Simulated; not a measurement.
# Al2O3: energy landscapes, part 2 of 2

This session takes Al2O3 and sets out to strain the cell along the Voigt pattern (0, 1, 0, 0, 0, 0) and strain the cell along the Voigt pattern (0, 0, 0, 1, 0, 0).

DFT r2SCAN, scalar-relativistic, plane waves, PAW. The steps go on from the part before.

**12. Point ε = 0.1125**

The input, input.yaml:

```yaml
crystal:
  lattice:
    - [2.8556683654, 0.0, 0.0]
    - [-1.4278341827, 2.4730813492, 0.1391108259]
    - [0.0, 0.4309474587, 7.6612881545]
  atoms:
    - { symbol: Al, position: [0.0, 0.0, 0.1809441335] }
    - { symbol: Al, position: [0.0, 0.0, 0.8190558665] }
    - { symbol: O, position: [0.3333333333, 0.6666666667, 0.2680062644] }
    - { symbol: O, position: [0.6666666667, 0.3333333333, 0.0] }
    - { symbol: O, position: [0.3333333333, 0.6666666667, 0.7319937356] }
basis:
  ecutwfc: 500
kpoints:
  mp_grid: { grid: [12, 12, 4] }
hamiltonian:
  xc: r2scan
scf:
  occupations: { method: gaussian, width: 0.05 }
output:
  forces: true
  stress: true
  eigenvalues: true
  write_density: true
  write_potential: true
  elf: true
  volumetric_format: npy
```

On the command line:

```sh
$ dft run input.yaml --threads 1 --pin off --max-ram 2560MiB --backend cpu --events-out ev --progress --plain --runs-dir out
```

Log:

```text
Warning: RAYON_NUM_THREADS=1 ignored (pool sized by the plan → 1); use --threads N
Engine: dft, x86_64-unknown-linux-gnu
Pseudopotentials: kind: paw
Pseudopotential: Al, paw, valence charge 3, recommended cutoff 500 eV (meta_gga), Al.paw
Pseudopotential: O, paw, valence charge 6, recommended cutoff 500 eV (meta_gga), O.paw
Functional definition: r2SCAN
  parameter k0 = 0.174
  parameter k1 = 0.065
  parameter a1 = 4.9479
  exchange = r2scan_x(k0 = k0, k1 = k1, a1 = a1)
  correlation = r2scan_c
Crystal: 5 atoms, lattice volume = 53.935 Å³
Basis set: ecut = 500 eV, 1359 PW (Γ), exchange–correlation on 96×96×240 points (64 copies of the dense FFT grid, shifted against one another)
Bands: 17, of which v1, the nominal top of the filled ones, is band 12 counted from 1 (11 counted from 0)
Symmetry: 2 space group operations
Space group: Cm (ITA 8), of the structure as read, at distance tolerance 3.8e-5 Å
k-points: 164 of 576 (time reversal used)
Non-local potential: Al, projectors of the file, l = 0: 2, l = 1: 2, l = 2: 1
Non-local potential: O, projectors of the file, l = 0: 2, l = 1: 2, l = 2: 1
PAW form: soft (Blöchl's): semilocal exchange-correlation on the pseudo side does not see the compensation charge
PAW frozen core: Al, regenerated for the run's functional (the file was generated under x = pbe(κ = 0.804, μ = 0.2195149727645171), c = pbe(β = 0.06672455060314922))
PAW frozen core: O, regenerated for the run's functional (the file was generated under x = pbe(κ = 0.804, μ = 0.2195149727645171), c = pbe(β = 0.06672455060314922))
PAW one-centre angular grid: Al, 302 points (default); XC on 160 Gauss nodes
PAW one-centre angular grid: O, 302 points (default); XC on 160 Gauss nodes
Initial density: superposition of atomic densities (neutral atoms: chi_scale 0, normalization atom), corrected by the library's trained network
Initial wavefunctions: pseudopotential atomic-orbital guess
Functional: x = r2scan, c = r2scan; τ floored in thin density (d = 2e-4 eV/Å³)
SCF iter   1: F=—  HF=-2793.654868 eV  |F-HF|=—  |Δ(HF+E_count)|=         —  Δρ=8.65e-3  dr2=5.64e-2  dr2_τ=3.25e-1  ethr=1.77e-3  ⟨swp⟩=6.8  Hψ=18215  notcnv=0
preconditioner: auto → none  [insulator: Δε(μ)=5.582 eV  Ē_g=17.705 eV  σ=0.050 eV  W_gap=1.00  n_scr=4 (ndim 8)  ℏωp=24.8 eV  f_vac=0.146  D(μ)=0.00/eV (n_scr^D=0)  ε∞_Penn≈3.0]
SCF iter   2: F=—  HF=-2793.888137 eV  |F-HF|=—  |Δ(HF+E_count)|=   2.33e-1  Δρ=6.29e-3  dr2=1.09e-2  dr2_τ=1.93e-3  ethr=2.35e-4  ⟨swp⟩=3.1  Hψ=7338  notcnv=0  defer=164
SCF iter   3: F=—  HF=-2793.887507 eV  |F-HF|=—  |Δ(HF+E_count)|=   6.30e-4  Δρ=3.05e-3  dr2=3.03e-3  dr2_τ=4.53e-4  ethr=4.56e-5  ⟨swp⟩=2.7  Hψ=5245  notcnv=0  defer=164
SCF iter   4: F=—  HF=-2793.887094 eV  |F-HF|=—  |Δ(HF+E_count)|=   4.13e-4  Δρ=8.92e-4  dr2=3.27e-4  dr2_τ=6.68e-5  ethr=1.26e-5  ⟨swp⟩=2.6  Hψ=4791  notcnv=0  defer=164
SCF iter   5: F=—  HF=-2793.887038 eV  |F-HF|=—  |Δ(HF+E_count)|=   5.56e-5  Δρ=1.73e-4  dr2=6.10e-6  dr2_τ=1.14e-6  ethr=1.36e-6  ⟨swp⟩=2.6  Hψ=4550  notcnv=0  defer=164
SCF iter   6: F=—  HF=-2793.887039 eV  |F-HF|=—  |Δ(HF+E_count)|=   3.60e-7  Δρ=5.75e-5  dr2=1.44e-6  dr2_τ=1.39e-7  ethr=2.54e-8  ⟨swp⟩=2.5  Hψ=5285  notcnv=0  defer=164
SCF iter   7: F=-2793.887039 eV  HF=-2793.887039 eV  |F-HF|=6.92e-9  |Δ(HF+E_count)|=   1.56e-7  Δρ=1.53e-5  dr2=8.31e-8  dr2_τ=4.99e-9  ethr=4.17e-10  ⟨swp⟩=14.2  Hψ=24855  notcnv=0
SCF 1 converged in 7 iterations: F = -2793.887039 eV  dr2 = 8.31e-8
SCF converged after 7 iterations
Free energy (F): -2793.887039 eV
Harris-Foulkes:  -2793.887039 eV  (|F-HF|=6.92e-9)
Internal energy: -2793.887039 eV  (E = F + TS)
E sigma→0 (E₀):  -2793.887039 eV
Fermi energy:    6.877152 eV
--- Per-component energies (eV) ---
  E_band       = -61.022608
  E_kinetic    = 593.486401
  E_local      = -1557.466987  (includes V_loc(G=0)·N_el)
  E_nonlocal   = 160.042389
  E_hartree    = 613.738786
  E_xc         = -299.554363
  E_vxc        = -388.493158  (∫ρ·V_xc dr)
  E_paw        = -1428.221975  (= ΣΔE_a)
  E_vpaw       = -120.175919  (= ΣTr[D̂ρ^β])
  E_aug_tail   = 0.003137  (compensation charges beyond the density's cutoff)
  E_vtau       = 24.111521  (kinetic-family band-sum trace: ∫τ·v_τ [+ j·A + Jᵃ·Aᵃ] dr)
  E_ewald      = -875.698387
  E_core_change = -0.216039  (= ΣΔE_core)
  E_smearing   = -0.000000  (= −TS)
  E_closure    = -0.000000  (closes the sum)
  Σ components = -2793.887039   (vs F -2793.887039, Δ=0.00e0)
--- Forces (eV/Å), atoms counted from 1 ---
  atom   1  Al     0.00000000     1.43234242     0.05837705
  atom   2  Al     0.00000000    -1.75055354    -0.09641558
  atom   3  O      0.00000000    -1.69368215     0.17931527
  atom   4  O      0.00000000     0.12722709     0.00812975
  atom   5  O      0.00000000     1.88467034    -0.14939882
  max |Σ_I F_I| component: 7.67e-6 eV/Å
--- Stress (GPa, compression-positive) ---
        1.085795       0.000000       0.000000
        0.000000       2.417565      -8.343653
        0.000000      -8.343532       2.069671
  P = ⅓ Tr σ = 1.8577 GPa (18.577 kbar)
--- Band table (eV; the first three rows and the last of 164) ---
  k-point 0: bands = ["-15.9718", "-14.7995", "-13.6482", "-1.1854", "1.6062", "2.3463", "2.3697", "2.5697", "2.5725", "3.3758", "3.4018", "3.9103", "9.6605", "12.5636", "13.4047", "15.8588", "19.1775"]
  k-point 1: bands = ["-15.9682", "-14.8108", "-13.6392", "-1.2364", "1.7940", "2.3487", "2.3715", "2.5664", "2.5702", "3.3745", "3.4027", "3.7201", "9.8603", "12.3279", "13.3503", "16.1106", "19.2526"]
  k-point 2: bands = ["-15.9646", "-14.8220", "-13.6303", "-1.2844", "2.0166", "2.3512", "2.3735", "2.5631", "2.5680", "3.3651", "3.4035", "3.5022", "10.0935", "12.0540", "13.3195", "16.3499", "19.3865"]
  k-point 163: bands = ["-14.2441", "-13.7410", "-13.3784", "-1.5547", "-1.4236", "-0.4736", "0.4947", "0.7687", "1.6370", "1.8952", "3.3158", "3.8205", "14.1151", "15.0419", "15.4902", "15.9082", "17.4299"]
```

It took 89 s on 1 thread of Intel Xeon at 2.50GHz (Skylake/Cascade Lake), shared host; peak memory 0.58 GiB.

The maps below are laid out on this run's own conventional cell (a, b, c = 4.954, 2.856, 7.673 Å).

Density in a lattice plane of the grid's cell (edges 4.95 and 7.67 Å, at 0.000 of the third edge), which holds Al and O.

Ten even steps from '0' (0.00 e/Å³) to '9' (7.32 e/Å³):
```
0000000002552000
0000000000110000
0000000000000000
0000133100000000
0001598410000000
0001587200000000
0000121000000000
0000000000000000
0000000000000000
0000000000000000
0000000000000000
0000000000000000
0000122100000000
0001487300000000
0001698300000000
0001232100000000
0000000000000000
0000000000111000
0000000001463100
0000000004895100
```
Columns run along the first of these edges and rows up along the second, over one cell in 16 and 20 even steps from the bottom left corner. Atoms in the plane (fractional): Al at (0.00, 0.82), Al at (0.00, 0.18), O at (0.33, 0.73), O at (0.67, 0.00), O at (0.33, 0.27).

ELF in the same plane.

Ten even steps from '0' (0.00) to '9' (0.87):
```
1110000279889852
0000111026887530
0004677411221100
0038999862000000
0189845883000000
0279967983000000
0168999861000000
0036887520000000
0001221000000000
0000000000000000
0000122210000000
0014688751000000
0037999973000000
0169977984000000
0179835883000000
0049989862000000
0015776411222100
0001111026888851
1110000169889973
1110000388538962
```
Columns run along the first of these edges and rows up along the second, over one cell in 16 and 20 even steps from the bottom left corner. Atoms in the plane (fractional): Al at (0.00, 0.82), Al at (0.00, 0.18), O at (0.33, 0.73), O at (0.67, 0.00), O at (0.33, 0.27).

Both are smooth fields of the valence electrons: close to the nuclei they are not physical.

Outside the cores ELF peaks at 0.87 beside O, off the lines to its neighbours, 0.6 Å from O; 0.87 on the O–Al line, 0.7 Å from O; 0.85 in the shell around O, 0.6 Å from O.

**13. Point ε = -0.0750**

Edit input.yaml of step 12 so:

```diff
@@ -3,4 +3,4 @@
     - [2.8556683654, 0.0, 0.0]
-    - [-1.4278341827, 2.4730813492, 0.1391108259]
-    - [0.0, 0.4309474587, 7.6612881545]
+    - [-1.4278341827, 2.4730813492, -0.0927405506]
+    - [0.0, -0.2872983058, 7.6612881545]
   atoms:
@@ -23,5 +23 @@
   eigenvalues: true
-  write_density: true
-  write_potential: true
-  elf: true
-  volumetric_format: npy
```

On the command line:

```sh
$ dft run input.yaml --threads 1 --pin off --max-ram 2560MiB --backend cpu --events-out ev --progress --plain --runs-dir out
```

Log, shortened:

```text
Warning: RAYON_NUM_THREADS=1 ignored (pool sized by the plan → 1); use --threads N
[...]
[... 4 set-up lines as earlier in the session ...]
[...]
Crystal: 5 atoms, lattice volume = 54.030 Å³
[...]
  atom   5  O      0.00000000    -1.14329371    -0.07752602
[...]
--- Stress (GPa, compression-positive) ---
        0.482728       0.000000       0.000000
        0.000000       1.065685       5.480795
        0.000000       5.480687       0.916002
  P = ⅓ Tr σ = 0.8215 GPa (8.215 kbar)
--- Band table (eV; the first three rows and the last of 164) ---
  k-point 0: bands = ["-15.9674", "-14.8224", "-13.6742", "-1.1989", "1.5746", "2.3375", "2.3489", "2.5919", "2.5922", "3.3523", "3.3633", "3.8684", "9.6667", "12.5368", "13.4263", "15.8274"]
[...]
```

Run time: 58 s. Hardware: 1 thread of Intel Xeon at 2.50GHz (Skylake/Cascade Lake), shared host; peak memory 0.6 GiB.

**14. ε = 0.0375**

Edit input.yaml of step 13 so:

```diff
@@ -3,4 +3,4 @@
     - [2.8556683654, 0.0, 0.0]
-    - [-1.4278341827, 2.4730813492, -0.0927405506]
-    - [0.0, -0.2872983058, 7.6612881545]
+    - [-1.4278341827, 2.4730813492, 0.0463702753]
+    - [0.0, 0.1436491529, 7.6612881545]
   atoms:
@@ -23 +23,5 @@
   eigenvalues: true
+  write_density: true
+  write_potential: true
+  elf: true
+  volumetric_format: npy
```

On the command line:

```sh
$ dft run input.yaml --threads 1 --pin off --max-ram 2560MiB --backend cpu --events-out ev --progress --plain --runs-dir out
```

Log:

```text
Warning: RAYON_NUM_THREADS=1 ignored (pool sized by the plan → 1); use --threads N
[... 10 set-up lines as earlier in the session ...]
Crystal: 5 atoms, lattice volume = 54.087 Å³
Basis set: ecut = 500 eV, 1365 PW (Γ), exchange–correlation on 96×96×240 points (64 copies of the dense FFT grid, shifted against one another)
Bands: 17, of which v1, the nominal top of the filled ones, is band 12 counted from 1 (11 counted from 0)
[... 2 set-up lines as earlier in the session ...]
k-points: 164 of 576 (time reversal used)
[... 10 set-up lines as earlier in the session ...]
SCF iter   1: F=—  HF=-2793.794520 eV  |F-HF|=—  |Δ(HF+E_count)|=         —  Δρ=8.66e-3  dr2=5.75e-2  dr2_τ=3.19e-1  ethr=1.77e-3  ⟨swp⟩=6.8  Hψ=18081  notcnv=0
preconditioner: auto → none  [insulator: Δε(μ)=5.664 eV  Ē_g=17.734 eV  σ=0.050 eV  W_gap=1.00  n_scr=4 (ndim 8)  ℏωp=24.7 eV  f_vac=0.148  D(μ)=0.00/eV (n_scr^D=0)  ε∞_Penn≈2.9]
SCF iter   2: F=—  HF=-2794.028432 eV  |F-HF|=—  |Δ(HF+E_count)|=   2.34e-1  Δρ=6.24e-3  dr2=1.08e-2  dr2_τ=1.91e-3  ethr=2.40e-4  ⟨swp⟩=3.0  Hψ=7326  notcnv=0  defer=164
SCF iter   3: F=—  HF=-2794.027916 eV  |F-HF|=—  |Δ(HF+E_count)|=   5.16e-4  Δρ=3.03e-3  dr2=3.06e-3  dr2_τ=4.51e-4  ethr=4.48e-5  ⟨swp⟩=2.6  Hψ=5139  notcnv=0  defer=164
SCF iter   4: F=—  HF=-2794.027507 eV  |F-HF|=—  |Δ(HF+E_count)|=   4.09e-4  Δρ=9.24e-4  dr2=3.63e-4  dr2_τ=7.13e-5  ethr=1.28e-5  ⟨swp⟩=2.4  Hψ=4627  notcnv=0  defer=164
SCF iter   5: F=—  HF=-2794.027442 eV  |F-HF|=—  |Δ(HF+E_count)|=   6.44e-5  Δρ=1.76e-4  dr2=6.38e-6  dr2_τ=1.22e-6  ethr=1.51e-6  ⟨swp⟩=2.4  Hψ=4387  notcnv=0  defer=164
SCF iter   6: F=—  HF=-2794.027442 eV  |F-HF|=—  |Δ(HF+E_count)|=   1.26e-7  Δρ=5.81e-5  dr2=1.50e-6  dr2_τ=1.45e-7  ethr=2.66e-8  ⟨swp⟩=2.5  Hψ=5334  notcnv=0  defer=164
SCF iter   7: F=—  HF=-2794.027443 eV  |F-HF|=—  |Δ(HF+E_count)|=   2.14e-7  Δρ=1.66e-5  dr2=1.04e-7  dr2_τ=5.62e-9  ethr=6.24e-9  ⟨swp⟩=2.2  Hψ=4212  notcnv=0  defer=164
SCF iter   8: F=-2794.027443 eV  HF=-2794.027443 eV  |F-HF|=1.08e-8  |Δ(HF+E_count)|=   3.75e-8  Δρ=5.74e-6  dr2=1.63e-8  dr2_τ=1.25e-9  ethr=4.17e-10  ⟨swp⟩=15.5  Hψ=22960  notcnv=0
SCF 1 converged in 8 iterations: F = -2794.027443 eV  dr2 = 1.63e-8
SCF converged after 8 iterations
Free energy (F): -2794.027443 eV
Harris-Foulkes:  -2794.027443 eV  (|F-HF|=1.08e-8)
Internal energy: -2794.027443 eV  (E = F + TS)
E sigma→0 (E₀):  -2794.027443 eV
Fermi energy:    6.844695 eV
--- Per-component energies (eV) ---
  E_band       = -61.648822
  E_kinetic    = 592.890090
  E_local      = -1560.229409  (includes V_loc(G=0)·N_el)
  E_nonlocal   = 159.811396
  E_hartree    = 615.058940
  E_xc         = -299.445534
  E_vxc        = -388.361357  (∫ρ·V_xc dr)
  E_paw        = -1428.061460  (= ΣΔE_a)
  E_vpaw       = -119.996693  (= ΣTr[D̂ρ^β])
  E_aug_tail   = 0.003110  (compensation charges beyond the density's cutoff)
  E_vtau       = 24.113983  (kinetic-family band-sum trace: ∫τ·v_τ [+ j·A + Jᵃ·Aᵃ] dr)
  E_ewald      = -873.838536
  E_core_change = -0.216039  (= ΣΔE_core)
  E_smearing   = -0.000000  (= −TS)
  E_closure    = -0.000000  (closes the sum)
  Σ components = -2794.027443   (vs F -2794.027443, Δ=0.00e0)
--- Forces (eV/Å), atoms counted from 1 ---
  atom   1  Al     0.00000000     0.51671875     0.00747333
  atom   2  Al     0.00000000    -0.55265792    -0.00888568
  atom   3  O      0.00000000    -0.58019137     0.01895696
  atom   4  O      0.00000000     0.01458426     0.00032402
  atom   5  O      0.00000000     0.60154511    -0.01786929
  max |Σ_I F_I| component: 1.17e-6 eV/Å
--- Stress (GPa, compression-positive) ---
        0.120935       0.000000       0.000000
        0.000000       0.265327      -2.715557
        0.000000      -2.715494       0.228508
  P = ⅓ Tr σ = 0.2049 GPa (2.049 kbar)
--- Band table (eV; the first three rows and the last of 164) ---
  k-point 0: bands = ["-15.9646", "-14.8361", "-13.6894", "-1.2067", "1.5554", "2.3328", "2.3358", "2.6062", "2.6066", "3.3369", "3.3396", "3.8439", "9.6707", "12.5209", "13.4396", "15.8089", "19.2588"]
  k-point 1: bands = ["-15.9610", "-14.8470", "-13.6808", "-1.2568", "1.7400", "2.3355", "2.3384", "2.6024", "2.6026", "3.3380", "3.3409", "3.6552", "9.8732", "12.3052", "13.3400", "16.1026", "19.3098"]
  k-point 2: bands = ["-15.9574", "-14.8579", "-13.6723", "-1.3038", "1.9582", "2.3383", "2.3411", "2.5985", "2.5986", "3.3380", "3.3421", "3.4331", "10.1110", "12.0385", "13.2817", "16.3825", "19.4127"]
  k-point 163: bands = ["-14.2232", "-13.7726", "-13.4206", "-1.5217", "-1.4731", "-0.5007", "0.5585", "0.6606", "1.6723", "1.8149", "3.2251", "3.7680", "14.1539", "15.0822", "15.4564", "15.8261", "17.5395"]
```

Run time: 82 s. Hardware: 1 thread of Intel Xeon at 2.50GHz (Skylake/Cascade Lake), shared host; peak memory 0.58 GiB.

The maps below are laid out on this run's own conventional cell (a, b, c = 4.947, 2.856, 7.663 Å).

Density in a lattice plane of the grid's cell (edges 4.95 and 7.66 Å, at 0.000 of the third edge), which holds Al and O.

Ten even steps from ' ' (0.00 e/Å³) to '@' (7.32 e/Å³):
```
                  ::++**--..    
                    ....        
                                
        ::----..                
      ..++@@%%--                
      ..==%%##--                
        ..::..                  
                                
                                
                                
                                
                                
        ..::..                  
      ..==%%##--                
      ..++@@%%--                
      ..::----..                
                                
                    ....        
                  ::++**--..    
                  ==%%@@++..    
```
Columns run along the first of these edges and rows up along the second, over one cell in 16 and 20 even steps from the bottom left corner. Atoms in the plane (fractional): Al at (1.00, 0.82), Al at (1.00, 0.18), O at (0.33, 0.73), O at (0.67, 1.00), O at (0.33, 0.27).

ELF in the same plane.

Ten even steps from ' ' (0.00) to '@' (0.87):
```
......        ::**@@%%%%@@@@**::
        ......  ::**%%%%%%**--  
      ==**####==....::::::..    
    ==@@@@@@@@%%**::            
  ..%%@@%%--++%%%%--            
  ::##@@@@**##@@%%--            
  ..++%%@@@@@@@@**::            
    ::++##%%%%**--              
      ..::::::..                
                                
        ..::::..                
    ..++##%%%%##==..            
    ==%%@@@@@@@@##::            
  ..##@@@@####@@%%--            
  ..##@@%%--++%%%%--            
    ==@@@@%%@@%%**::            
    ..++**####==....::::::..    
      ........  ::**%%%%%%##==..
......        ..**@@%%%%@@@@##--
......        --%%%%++--%%@@**::
```
Columns run along the first of these edges and rows up along the second, over one cell in 16 and 20 even steps from the bottom left corner. Atoms in the plane (fractional): Al at (1.00, 0.82), Al at (1.00, 0.18), O at (0.33, 0.73), O at (0.67, 1.00), O at (0.33, 0.27).

Both are smooth fields of the valence electrons: close to the nuclei they are not physical.

Outside the cores ELF peaks at 0.87 beside O, off the lines to its neighbours, 0.6 Å from O; 0.87 on the O–Al line, 0.7 Å from O; 0.84 in the shell around O, 0.6 Å from O.

**15. All points together**

Collected from the runs (energy zero: the undisturbed cell):

```
      ε  ΔE (meV/atom)  stress on the pattern (GPa)  pressure (GPa)  gap on the mesh (eV)
-0.1500           56.9                       -11.35             3.3                  5.49
-0.0750           13.8                        -5.48             0.8                  5.62
 0.0000            0.0                         0.00             0.0                  5.66
 0.0375            3.4                         2.72             0.2                  5.65
 0.1125           31.5                         8.34             1.9                  5.57
```

**16. Outcome**

What follows sums up all 2 parts.

| quantity | value |
| --- | --- |
| slope of the stress at ε = 0, from the points at -0.0500, 0 and 0.0250 (energy and stress against strain, step 2) | 476 GPa |
| slope of the stress at ε = 0, from the points at -0.0750, 0 and 0.0375 (strain scan, step 10) | 73 GPa |

What this shows: Energy and stress against strain, step 2: from the stress slope, C22 is about 476 GPa with the ions clamped; letting the atoms relax could not make it stiffer. The step is wide, so higher orders mix in. No sampled point lies below the undisturbed cell. Compression costs more than tension: 199.0 against 129.5 meV/atom at the ends. The gap on the mesh stays between 4.25 and 7.08 eV. Strain scan, step 10: the slope of the stress at zero strain, 73 GPa, estimates C44 with clamped ions in this Cartesian frame; letting the atoms relax could not make it stiffer. The undisturbed cell stays the lowest of the sampled points. The gap on the mesh stays between 5.49 and 5.66 eV. Where a structure here is layered, its layers are held mostly by dispersion, which this level lacks, so their spacing and the stiffness across them are unreliable there.
